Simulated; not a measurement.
# V²⁺ in [Ar] 3d3: an all-electron calculation

What are the levels of the vanadium ion V2+, how large are its shells, and how does its energy divide?

Method: scalar-relativistic Kohn-Sham, PBE, spin-polarised, spherical densities, finite nucleus; open shells are filled with parallel spins first. Code: a radial shooting solver on a logarithmic mesh, Libxc functionals.

### 1 The atom as given

* element: vanadium (Z = 23)
* charge: +2
* electrons: 21
* configuration: [Ar] 3d3
* nuclear rms radius: 3.6002 fm

Outer shells as boxes (Hund's rule):

V²⁺
```
[Ar] core
3d [↑ ][↑ ][↑ ][  ][  ]
```

### 2 Self-consistent calculation

Input:

```text
Z 23
configuration [Ar] 3d3 4s0 4p0
relativity scalar-relativistic
functional pbe,pbe
spin polarised
nucleus finite rms 3.6002 fm
c 137.035999084
```

The run is started by

```console
python run_ks.py task.json out
```

This one command runs every case of the session in turn.

What does the calculation give?

The runs gave:

| quantity | value |
| --- | --- |
| total energy | -948.26887 hartree |
| exchange-correlation share of it | 4.73 % |
| −T/E | 1.0093 |
| highest occupied level | 3d up, -22.343 eV |
| most extended occupied level | 3d up, <r> = 1.31 bohr |
| radius at density 0.001 e/bohr³ | 3.13 bohr |
| maxima of the radial density | 3 |
| ionisation energy, NIST | 29.311 (exp.) eV |

What this shows: 3 principal shells are occupied and 3 maxima appear in the radial density. Relativity lifts −T/E to 1.009. The top level binds by 22.343 eV, 76 % of the NIST ionisation energy of 29.311 eV; the potential of a semilocal functional falls off too fast, so its top eigenvalue is too shallow. Open shells are spherical and high-spin; term and fine-structure splittings are not resolved.

**Sources of the measured values.**

NIST reports: ionisation energy of V²⁺ 29.3111 eV.

The run behind this took 0.14 s of wall time on one thread (processor not recorded).
